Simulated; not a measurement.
# LaAlSi: lattice vibrations and screening

Aim: for LaAlSi, find the equilibrium cell, relax to small forces and stress, compute its response and get the zone-centre modes.

Computed with an electronic-structure code (DFT PBE, scalar-relativistic, plane waves, PAW, unless a step's input says otherwise).

1 further run of the same task is left out (set aside as unsound or not needed).

## Step 1: The structure to begin with

Symmetry: I4_1md, No. 109, tetragonal system. The conventional cell has a = 4.334 Å, b = 4.334 Å, c = 14.648 Å, α = 90.00°, β = 90.00°, γ = 90.00°. La (site symmetry 2mm) has 6 Si at 3.26 to 3.30 Å and 6 Al at 3.27 to 3.30 Å as nearest neighbours. Al (site symmetry 2mm) has 3 Si at 2.44 to 2.49 Å as nearest neighbours. Around Si (site symmetry 2mm) lie 3 Al at 2.44 to 2.49 Å and 6 La at 3.26 to 3.30 Å.

Coordinates:

```
CELL_PARAMETERS angstrom
-2.16688 2.16688 7.32415
2.16688 -2.16688 7.32415
2.16688 2.16688 -7.32415
ATOMIC_POSITIONS crystal
La 0.37503 0.87503 0.50000
La 0.62503 0.62503 0.00000
Al 0.20826 0.20826 0.00000
Al 0.95826 0.45826 0.50000
Si 0.79171 0.29171 0.50000
Si 0.04171 0.04171 0.00000
```

Source of the structure: the Materials Project (structure only).

## Step 2: Quick check of gap, pressure and forces

File input.yaml:

```yaml
crystal:
  lattice:
    - [-2.16687809, 2.16687809, 7.32415064]
    - [2.16687809, -2.16687809, 7.32415064]
    - [2.16687809, 2.16687809, -7.32415064]
  atoms:
    - { symbol: La, position: [0.37502555, 0.87502555, 0.5] }
    - { symbol: La, position: [0.62502555, 0.62502555, 0.0] }
    - { symbol: Al, position: [0.20826459, 0.20826459, 0.0] }
    - { symbol: Al, position: [0.95826459, 0.45826459, 0.5] }
    - { symbol: Si, position: [0.79170886, 0.29170886, 0.5] }
    - { symbol: Si, position: [0.04170886, 0.04170886, 0.0] }
basis:
  ecutwfc: 420
kpoints:
  mp_grid: { grid: [6, 6, 6] }
hamiltonian:
  xc: pbe
scf:
  occupations: { method: gaussian, width: 0.1 }
output:
  forces: true
  stress: true
  eigenvalues: true
```

Run with:

```sh
$ dft run input.yaml --threads 1 --pin off --max-ram 2560MiB --backend cpu --events-out ev --progress --plain --runs-dir out
```

The program printed, shortened:

```text
[...]
SCF converged after 6 iterations
Free energy (F): -14850.886887 eV
[...]
E sigma→0 (E₀):  -14850.883432 eV
Entropy (-TS):   -0.006909 eV (-1.151 meV/atom)
Fermi energy:    9.714457 eV
[...]
--- Forces (eV/Å), atoms counted from 1 ---
  atom   1  La     0.00000000     0.00000000     0.01727686
  atom   2  La     0.00000000    -0.00000000     0.01727686
  atom   3  Al     0.00000000    -0.00000000     0.05758402
  atom   4  Al     0.00000000    -0.00000000     0.05758402
  atom   5  Si     0.00000000    -0.00000000    -0.07486519
  atom   6  Si    -0.00000000     0.00000000    -0.07486519
[...]
--- Stress (GPa, compression-positive) ---
       -0.230082       0.000000       0.000000
        0.000000      -0.230082       0.000000
        0.000000       0.000000       0.444979
  P = ⅓ Tr σ = -0.0051 GPa (-0.051 kbar)
--- Band table (eV; the first three rows and the last of 30) ---
  k-point 0: bands = ["-22.7651", "-22.7338", "-6.7809", "-6.4410", "-6.4410", "-6.4225", "-6.4225", "-6.3192", "0.0080", "1.9315", "3.6301", "7.5114", "7.5114", "7.7784", "8.2100", "8.3853", "8.3853", "9.2676", "9.9845", "10.3927", "10.8307", "11.2663", "11.2663", "11.3108"]
[...]
```

Wall time 10 s (1 thread of Intel Xeon at 2.70GHz, shared host); peak memory 0.41 GiB.

Read-out: pressure 0.0 GPa, largest force 0.07 eV/Å, gap on this mesh none (metal).

## Step 3: The relaxation

input.yaml: that of step 2 with these lines changed.

```diff
@@ -24 +24,6 @@
   eigenvalues: true
+relax:
+  adjacent_minimum: "off"
+  f_tol: 0.005
+  max_steps: 80
+  cell: { stress_tol: 0.05 }
```

Run with:

```sh
$ dft run input.yaml --threads 1 --pin off --max-ram 2560MiB --backend cpu --events-out ev --progress --plain --runs-dir out
```

The program printed:

```text
Warning: RAYON_NUM_THREADS=1 ignored (pool sized by the plan → 1); use --threads N
basis.fft_grid_basis auto: the FFT boxes are laid along the combinations [[1, 0, 1], [0, 1, 1], [0, 0, 1]] of the cell's own vectors, 4.334, 4.334 and 7.939 Å long. The dense box has 30×30×54 points. Along the cell's own vectors, as sized, it would have 54×54×54, 3.24 times as many. Of the 8 symmetry operations that the crystal satisfies within crystal.symmetry.tolerance (time reversal apart; of a slab, those that keep its plane) the dense box along the cell's own vectors carries 8, and the one as laid loses 6 of those. basis.fft_grid_basis: typed keeps the cell's own vectors: state it where this run's energies or levels are differenced outside the engine with another run's, or held beside a run that keeps those vectors.
Engine: dft, x86_64-unknown-linux-gnu
Pseudopotentials: kind: paw
Pseudopotential: La, paw, valence charge 11, recommended cutoff 420 eV (normal), La.paw
Pseudopotential: Al, paw, valence charge 3, recommended cutoff 420 eV (normal), Al.paw
Pseudopotential: Si, paw, valence charge 4, recommended cutoff 420 eV (normal), Si.paw
Functional definition: PBE
  parameter kappa = 0.804
  parameter beta = 0.06672455060314922
  exchange = pbe_x(kappa = kappa, mu = beta*pi^2/3)
  correlation = pbe_c(beta = beta)
Crystal: 6 atoms, lattice volume = 137.558 Å³
Basis set: ecut = 420 eV, 2713 PW (Γ), FFT grids on a1+a3, a2+a3, a3, exchange–correlation on 60×60×108 points (8 copies of the dense FFT grid, shifted against one another)
Bands: 24, of which v1, the nominal top of the filled ones, is band 18 counted from 1 (17 counted from 0)
Symmetry: 8 space group operations
Space group: I41md (ITA 109), of the structure as read, at distance tolerance 5.2e-5 Å
k-points: 30 of 216 (time reversal used)
Non-local potential: La, projectors of the file, l = 0: 3, l = 1: 2, l = 2: 2, l = 3: 3
Non-local potential: Al, projectors of the file, l = 0: 2, l = 1: 2, l = 2: 1
Non-local potential: Si, projectors of the file, l = 0: 2, l = 1: 2, l = 2: 2
PAW form: soft (Blöchl's): semilocal exchange-correlation on the pseudo side does not see the compensation charge
PAW one-centre angular grid: La, 590 points (default); XC on 64 Gauss nodes
PAW one-centre angular grid: Al, 110 points (default); XC on 64 Gauss nodes
PAW one-centre angular grid: Si, 110 points (default); XC on 64 Gauss nodes
Initial density: superposition of atomic densities (neutral atoms: chi_scale 0, normalization atom), corrected by the library's trained network
Initial wavefunctions: pseudopotential atomic-orbital guess
Functional: x = pbe(κ = 0.804, μ = 0.2195149727645171), c = pbe(β = 0.06672455060314922)
SCF iter   1: F=—  HF=-14850.890122 eV  |F-HF|=—  |Δ(HF+E_count)|=         —  Δρ=2.19e-3  dr2=8.65e-3  ethr=1.77e-3  ⟨swp⟩=6.6  Hψ=3830  notcnv=0
preconditioner: auto → Resta (q_TF=auto, 2.182 Å⁻¹)  ε∞=4.3  [insulator: Δε(μ)=0.136 eV  Ē_g=9.789 eV  σ=0.100 eV  W_gap=0.51  n_scr=24 (ndim 8)  ℏωp=17.9 eV  f_vac=0.000  D(μ)=1.36/eV (n_scr^D=2)  ε∞_Penn≈4.3]
SCF iter   2: F=—  HF=-14850.887041 eV  |F-HF|=—  |Δ(HF+E_count)|=   3.08e-3  Δρ=1.20e-3  dr2=2.05e-3  ethr=2.40e-5  ⟨swp⟩=2.1  Hψ=1492  notcnv=0  defer=1
preconditioner: auto → Kerker (q_TF=auto, 2.182 Å⁻¹)  [metal: Δε(μ)=0.133 eV  Ē_g=9.789 eV  σ=0.100 eV  W_gap=0.50  n_scr=24 (ndim 8)  ℏωp=17.9 eV  f_vac=0.000  D(μ)=1.37/eV (n_scr^D=2)]
SCF iter   3: F=—  HF=-14850.886918 eV  |F-HF|=—  |Δ(HF+E_count)|=   1.23e-4  Δρ=2.57e-4  dr2=1.10e-4  ethr=5.70e-6  ⟨swp⟩=2.5  Hψ=1225  notcnv=0  defer=1
SCF iter   4: F=—  HF=-14850.886923 eV  |F-HF|=—  |Δ(HF+E_count)|=   5.20e-6  Δρ=7.33e-5  dr2=9.54e-6  ethr=3.06e-7  ⟨swp⟩=2.3  Hψ=990  notcnv=0  defer=1
SCF iter   5: F=—  HF=-14850.886886 eV  |F-HF|=—  |Δ(HF+E_count)|=   3.64e-5  Δρ=1.32e-5  dr2=2.51e-7  ethr=2.65e-8  ⟨swp⟩=2.6  Hψ=1224  notcnv=0  defer=1
SCF iter   6: F=-14850.886887 eV  HF=-14850.886887 eV  |F-HF|=1.32e-9  |Δ(HF+E_count)|=   5.54e-8  Δρ=2.91e-6  dr2=1.42e-8  ethr=2.78e-10  ⟨swp⟩=11.7  Hψ=3652  notcnv=0
SCF 1 converged in 6 iterations: F = -14850.886887 eV  dr2 = 1.42e-8
relax step   1: F+E_penalty+E_count = -14850.88688654 eV  Δ(F+E_penalty+E_count) = +0.000e0 eV  max|allowed force component| = 7.486e-2 eV/Å  Δτ_max = 0.0000 Å  P = -0.005 GPa  Ω = 137.558 Å³  (6 SCF iters, dr2 threshold 1.00e-7 eV, accepted)
Crystal: 6 atoms, lattice volume = 137.363 Å³
Basis set: ecut = 420 eV, 2697 PW (Γ), FFT grids on a1+a3, a2+a3, a3, exchange–correlation on 60×60×108 points (8 copies of the dense FFT grid, shifted against one another)
Initial density: handed on by an earlier stage of this run
Initial wavefunctions: those handed on with the density
iter 1 solved again at ethr=4.92e-7 eV; its pass at ethr=3.10e-3 eV (dr2=1.77e-4 eV) is discarded
SCF iter   1: F=—  HF=-14850.887898 eV  |F-HF|=—  |Δ(HF+E_count)|=         —  Δρ=3.44e-4  dr2=2.47e-4  ethr=4.92e-7  ⟨swp⟩=3.5  Hψ=5561  notcnv=0
preconditioner: auto → Kerker (q_TF=auto, 2.183 Å⁻¹)  [metal: Δε(μ)=0.120 eV  Ē_g=9.784 eV  σ=0.100 eV  W_gap=0.47  n_scr=24 (ndim 8)  ℏωp=17.9 eV  f_vac=0.000  D(μ)=1.38/eV (n_scr^D=2)]
SCF iter   2: F=—  HF=-14850.887809 eV  |F-HF|=—  |Δ(HF+E_count)|=   8.91e-5  Δρ=2.05e-4  dr2=9.05e-5  ethr=4.92e-7  ⟨swp⟩=1.9  Hψ=961  notcnv=0
SCF iter   3: F=—  HF=-14850.887782 eV  |F-HF|=—  |Δ(HF+E_count)|=   2.74e-5  Δρ=2.59e-5  dr2=1.40e-6  ethr=2.51e-7  ⟨swp⟩=2.0  Hψ=1002  notcnv=0
SCF iter   4: F=-14850.887782 eV  HF=-14850.887782 eV  |F-HF|=1.25e-8  |Δ(HF+E_count)|=   2.79e-7  Δρ=6.23e-6  dr2=7.31e-8  ethr=1.38e-9  ⟨swp⟩=8.0  Hψ=3772  notcnv=0
SCF 2 converged in 4 iterations: F = -14850.887782 eV  dr2 = 7.31e-8
relax step   2: F+E_penalty+E_count = -14850.88778158 eV  Δ(F+E_penalty+E_count) = -8.950e-4 eV  max|allowed force component| = 4.414e-2 eV/Å  Δτ_max = 0.0043 Å  P = +0.037 GPa  Ω = 137.363 Å³  energy of the carried Pulay correction = +2.793e-5 eV  (4 SCF iters, dr2 threshold 4.97e-7 eV, accepted)
Crystal: 6 atoms, lattice volume = 137.436 Å³
iter 1 solved again at ethr=1.21e-7 eV; its pass at ethr=3.10e-3 eV (dr2=4.37e-5 eV) is discarded
SCF iter   1: F=—  HF=-14850.888115 eV  |F-HF|=—  |Δ(HF+E_count)|=         —  Δρ=1.64e-4  dr2=5.07e-5  ethr=1.21e-7  ⟨swp⟩=3.3  Hψ=5358  notcnv=0
preconditioner: auto → Kerker (q_TF=auto, 2.182 Å⁻¹)  [metal: Δε(μ)=0.117 eV  Ē_g=9.784 eV  σ=0.100 eV  W_gap=0.46  n_scr=24 (ndim 8)  ℏωp=17.9 eV  f_vac=0.000  D(μ)=1.39/eV (n_scr^D=2)]
SCF iter   2: F=—  HF=-14850.888069 eV  |F-HF|=—  |Δ(HF+E_count)|=   4.65e-5  Δρ=9.37e-5  dr2=1.92e-5  ethr=1.21e-7  ⟨swp⟩=1.1  Hψ=736  notcnv=0
SCF iter   3: F=—  HF=-14850.888062 eV  |F-HF|=—  |Δ(HF+E_count)|=   6.35e-6  Δρ=1.09e-5  dr2=2.41e-7  ethr=5.34e-8  ⟨swp⟩=2.0  Hψ=1016  notcnv=0
SCF iter   4: F=-14850.888062 eV  HF=-14850.888062 eV  |F-HF|=2.72e-9  |Δ(HF+E_count)|=   6.24e-8  Δρ=2.55e-6  dr2=7.02e-9  ethr=3.38e-10  ⟨swp⟩=7.0  Hψ=3588  notcnv=0
SCF 3 converged in 4 iterations: F = -14850.888062 eV  dr2 = 7.02e-9
relax step   3: F+E_penalty+E_count = -14850.88806216 eV  Δ(F+E_penalty+E_count) = -2.806e-4 eV  max|allowed force component| = 1.236e-2 eV/Å  Δτ_max = 0.0033 Å  P = +0.001 GPa  Ω = 137.436 Å³  energy of the carried Pulay correction = +1.751e-5 eV  (4 SCF iters, dr2 threshold 1.22e-7 eV, accepted)
iter 1 solved again at ethr=8.91e-9 eV; its pass at ethr=3.10e-3 eV (dr2=3.21e-6 eV) is discarded
SCF iter   1: F=—  HF=-14850.888115 eV  |F-HF|=—  |Δ(HF+E_count)|=         —  Δρ=3.65e-5  dr2=4.14e-6  ethr=8.91e-9  ⟨swp⟩=3.0  Hψ=5292  notcnv=0
preconditioner: auto → Kerker (q_TF=auto, 2.182 Å⁻¹)  [metal: Δε(μ)=0.115 eV  Ē_g=9.784 eV  σ=0.100 eV  W_gap=0.45  n_scr=24 (ndim 8)  ℏωp=17.9 eV  f_vac=0.000  D(μ)=1.39/eV (n_scr^D=2)]
SCF iter   2: F=—  HF=-14850.888079 eV  |F-HF|=—  |Δ(HF+E_count)|=   3.57e-5  Δρ=2.18e-5  dr2=1.48e-6  ethr=8.91e-9  ⟨swp⟩=2.2  Hψ=992  notcnv=0
SCF iter   3: F=—  HF=-14850.888078 eV  |F-HF|=—  |Δ(HF+E_count)|=   4.80e-7  Δρ=2.68e-6  dr2=1.26e-8  ethr=4.10e-9  ⟨swp⟩=2.0  Hψ=1018  notcnv=0
SCF iter   4: F=-14850.888078 eV  HF=-14850.888078 eV  |F-HF|=6.37e-11  |Δ(HF+E_count)|=   1.80e-9  Δρ=5.09e-7  dr2=4.47e-10  ethr=2.65e-11  ⟨swp⟩=4.0  Hψ=2470  notcnv=0
SCF 4 converged in 4 iterations: F = -14850.888078 eV  dr2 = 4.47e-10
relax step   4: F+E_penalty+E_count = -14850.88807845 eV  Δ(F+E_penalty+E_count) = -1.629e-5 eV  max|allowed force component| = 1.115e-3 eV/Å  Δτ_max = 0.0008 Å  P = +0.002 GPa  Ω = 137.436 Å³  energy of the carried Pulay correction = +1.745e-5 eV  (4 SCF iters, dr2 threshold 9.55e-9 eV, accepted)
Initial wavefunctions: pseudopotential atomic-orbital guess (no wavefunctions were taken with the density)
iter 1 solved again at ethr=2.72e-7 eV; its pass at ethr=3.10e-3 eV (dr2=9.78e-5 eV) is discarded
SCF iter   1: F=—  HF=-14850.888083 eV  |F-HF|=—  |Δ(HF+E_count)|=         —  Δρ=2.63e-6  dr2=2.00e-9  ethr=2.72e-7  ⟨swp⟩=4.4  Hψ=6253  notcnv=0
eigensolver tolerance schedule: the retry pair's looser diagonalisation over-reported the residual by 48904.30 of it (diagonalisation noise at an unbounded share of the residual, at the tolerance the schedule requests for it); recorded, not acted on — ethr = c·dr2/N_el stays at c = 1.0e-1
preconditioner: auto → Kerker (q_TF=auto, 2.182 Å⁻¹)  [metal: Δε(μ)=0.116 eV  Ē_g=9.784 eV  σ=0.100 eV  W_gap=0.46  n_scr=24 (ndim 8)  ℏωp=17.9 eV  f_vac=0.000  D(μ)=1.39/eV (n_scr^D=2)]
SCF iter   2: F=—  HF=-14850.888049 eV  |F-HF|=—  |Δ(HF+E_count)|=   3.36e-5  Δρ=1.38e-6  dr2=4.96e-10  ethr=5.55e-12  ⟨swp⟩=3.6  Hψ=1796  notcnv=0
SCF iter   3: F=—  HF=-14850.888049 eV  |F-HF|=—  |Δ(HF+E_count)|=   3.20e-9  Δρ=6.77e-7  dr2=1.58e-10  ethr=1.38e-12  ⟨swp⟩=2.0  Hψ=1116  notcnv=0
SCF iter   4: F=-14850.888049 eV  HF=-14850.888049 eV  |F-HF|=1.27e-11  |Δ(HF+E_count)|=  8.82e-10  Δρ=6.13e-8  dr2=5.21e-12  ethr=1.00e-12  ⟨swp⟩=6.4  Hψ=2762  notcnv=0
SCF 5 converged in 4 iterations: F = -14850.888049 eV  dr2 = 5.21e-12
relax step   5: F+E_penalty+E_count = -14850.88804942 eV  Δ(F+E_penalty+E_count) = +2.903e-5 eV  max|allowed force component| = 1.115e-3 eV/Å  Δτ_max = 0.0000 Å  P = +0.001 GPa  Ω = 137.436 Å³  stress off target by 3.90e-3 GPa  SCF on the basis re-selected at this cell (its energy is not comparable with the rows above)  (4 SCF iters)
basis re-selected at this cell: Δ(F+E_penalty+E_count) = +2.903e-5 eV, ΔP = -0.000 GPa vs the last step (what re-selecting the basis moved, of the pressure what is left beyond the Pulay correction that the steps carried, after the strain that the cell walked since its last selection, with what the two solves' SCF thresholds leave and, on support functions, any second-order correction that the steps lacked; it is no measure of the basis error at this ecutwfc). This SCF's stress stands 3.90e-3 GPa from its target on what of the cell is left free (relax.cell.stress_tol is 5.00e-2 GPa) and its largest allowed force component is 1.12e-3 eV/Å (relax.f_tol is 5.00e-3 eV/Å): within both
SCF converged after 4 iterations
Free energy (F): -14850.888049 eV
Harris-Foulkes:  -14850.888049 eV  (|F-HF|=1.27e-11)
Internal energy: -14850.881087 eV  (E = F + TS)
E sigma→0 (E₀):  -14850.884568 eV
Entropy (-TS):   -0.006963 eV (-1.160 meV/atom)
Fermi energy:    9.723400 eV
--- Per-component energies (eV) ---
  E_band       = -49.419404
  E_kinetic    = 510.589208
  E_local      = -723.448313  (includes V_loc(G=0)·N_el)
  E_nonlocal   = 261.539681
  E_hartree    = 244.134845
  E_xc         = -469.407271
  E_vxc        = -447.791273  (∫ρ·V_xc dr)
  E_paw        = -12792.451757  (= ΣΔE_a)
  E_vpaw       = -138.578401  (= ΣTr[D̂ρ^β])
  E_aug_tail   = 0.000007  (compensation charges beyond the density's cutoff)
  E_ewald      = -1881.837488
  E_smearing   = -0.006963  (= −TS)
  E_closure    = -0.000000  (closes the sum)
  Σ components = -14850.888049   (vs F -14850.888049, Δ=0.00e0)
--- Forces (eV/Å), atoms counted from 1 ---
  atom   1  La     0.00000000    -0.00000000     0.00039476
  atom   2  La    -0.00000000     0.00000000     0.00039476
  atom   3  Al    -0.00000000     0.00000000     0.00071946
  atom   4  Al     0.00000000    -0.00000000     0.00071946
  atom   5  Si     0.00000000     0.00000000    -0.00111554
  atom   6  Si    -0.00000000    -0.00000000    -0.00111554
  max |Σ_I F_I| component: 2.64e-6 eV/Å
--- Stress (GPa, compression-positive) ---
        0.000024       0.000000      -0.000000
        0.000000       0.000024      -0.000000
       -0.000000      -0.000000       0.003903
  P = ⅓ Tr σ = 0.0013 GPa (0.013 kbar)
--- Band table (eV; the first three rows and the last of 30) ---
  k-point 0: bands = ["-22.7491", "-22.7183", "-6.7663", "-6.4243", "-6.4243", "-6.4059", "-6.4059", "-6.3070", "0.0186", "1.9345", "3.6389", "7.5258", "7.5258", "7.7763", "8.2211", "8.4018", "8.4018", "9.2719", "9.9984", "10.3680", "10.8439", "11.2831", "11.2831", "11.3270"]
  k-point 1: bands = ["-22.7402", "-22.7138", "-6.7094", "-6.5128", "-6.4932", "-6.4897", "-6.4658", "-6.3031", "0.4871", "1.9861", "3.8850", "6.3721", "6.5255", "7.3027", "7.9729", "8.4337", "9.5314", "9.5977", "10.0166", "10.0919", "10.3597", "10.9312", "11.3762", "11.5565"]
  k-point 2: bands = ["-22.7212", "-22.7064", "-6.6496", "-6.6425", "-6.6208", "-6.5942", "-6.5141", "-6.3322", "1.2300", "1.9281", "3.7500", "5.5230", "6.4085", "6.6356", "7.3583", "8.1870", "8.8892", "9.0106", "10.2708", "10.7910", "11.0870", "11.6061", "11.6668", "11.7640"]
  k-point 29: bands = ["-22.7338", "-22.7338", "-6.5475", "-6.5475", "-6.4601", "-6.4601", "-6.3693", "-6.3693", "0.7430", "0.7430", "5.5257", "5.5257", "7.5365", "7.5365", "8.3366", "8.3366", "8.3451", "8.3451", "10.8233", "10.8233", "11.1263", "11.1263", "11.6526", "11.6526"]
--- Relaxed structure (4 steps of the walk, 4 accepted, 1 SCFs on fresh bases) ---
  F+E_penalty+E_count = -14850.88804942 eV   max|allowed force component| = 1.115e-3 eV/Å   (the final SCF, on the basis selected at the relaxed cell)
  cell:  # Å, volume = 137.4363 Å³
    - [-2.1629737974225636, 2.1629737974225636, 7.344106470645885]
    - [2.1629737974225636, -2.1629737974225636, 7.344106470645885]
    - [2.1629737974225636, 2.1629737974225636, -7.344106470645885]
  atoms:
    - { symbol: La, position: [0.3750729221390211, 0.8750729221390211, 0.5] }
    - { symbol: La, position: [0.6250729221390212, 0.6250729221390212, 8.34019676160715e-19] }
    - { symbol: Al, position: [0.20838271987359328, 0.20838271987359328, 3.4524552685813133e-19] }
    - { symbol: Al, position: [0.958382719873593, 0.4583827198735933, 0.5] }
    - { symbol: Si, position: [0.7915433579873856, 0.29154335798738573, 0.5] }
    - { symbol: Si, position: [0.04154335798738564, 0.04154335798738564, -5.532348095317143e-20] }
```

Wall time 51 s (1 thread of Intel Xeon at 2.70GHz, shared host); peak memory 0.44 GiB.

Step by step:

```csv
step,E - E(step 1) (eV/cell),largest force component (eV/Å),pressure (GPa),volume (Å³)
1,0.0000,0.0749,-0.01,137.56
2,-0.0009,0.0441,0.04,137.36
3,-0.0012,0.0124,0.00,137.44
4,-0.0012,0.0011,0.00,137.44
5,-0.0012,0.0011,0.00,137.44
```

Step 1 is the start. Step 5 repeats the geometry before it on a plane-wave basis chosen anew for that cell, so its energy need not be comparable with the rows above.

Lengths and angles in the start's conventional setting:

|  | before | after | change |
| --- | --- | --- | --- |
| a (Å) | 4.334 | 4.326 | -0.2 % |
| b (Å) | 4.334 | 4.326 | -0.2 % |
| c (Å) | 14.648 | 14.688 | +0.3 % |
| volume (Å³/atom) | 22.93 | 22.91 | -0.1 % |
| shortest distance (Å) | 2.440 | 2.451 | +0.4 % |
| space group (0.01 Å) | I4_1md | I4_1md | same |

Forces and stress were held to the start's 8 operations: a distortion of lower symmetry was not tested.

[end of part 1 of 2]
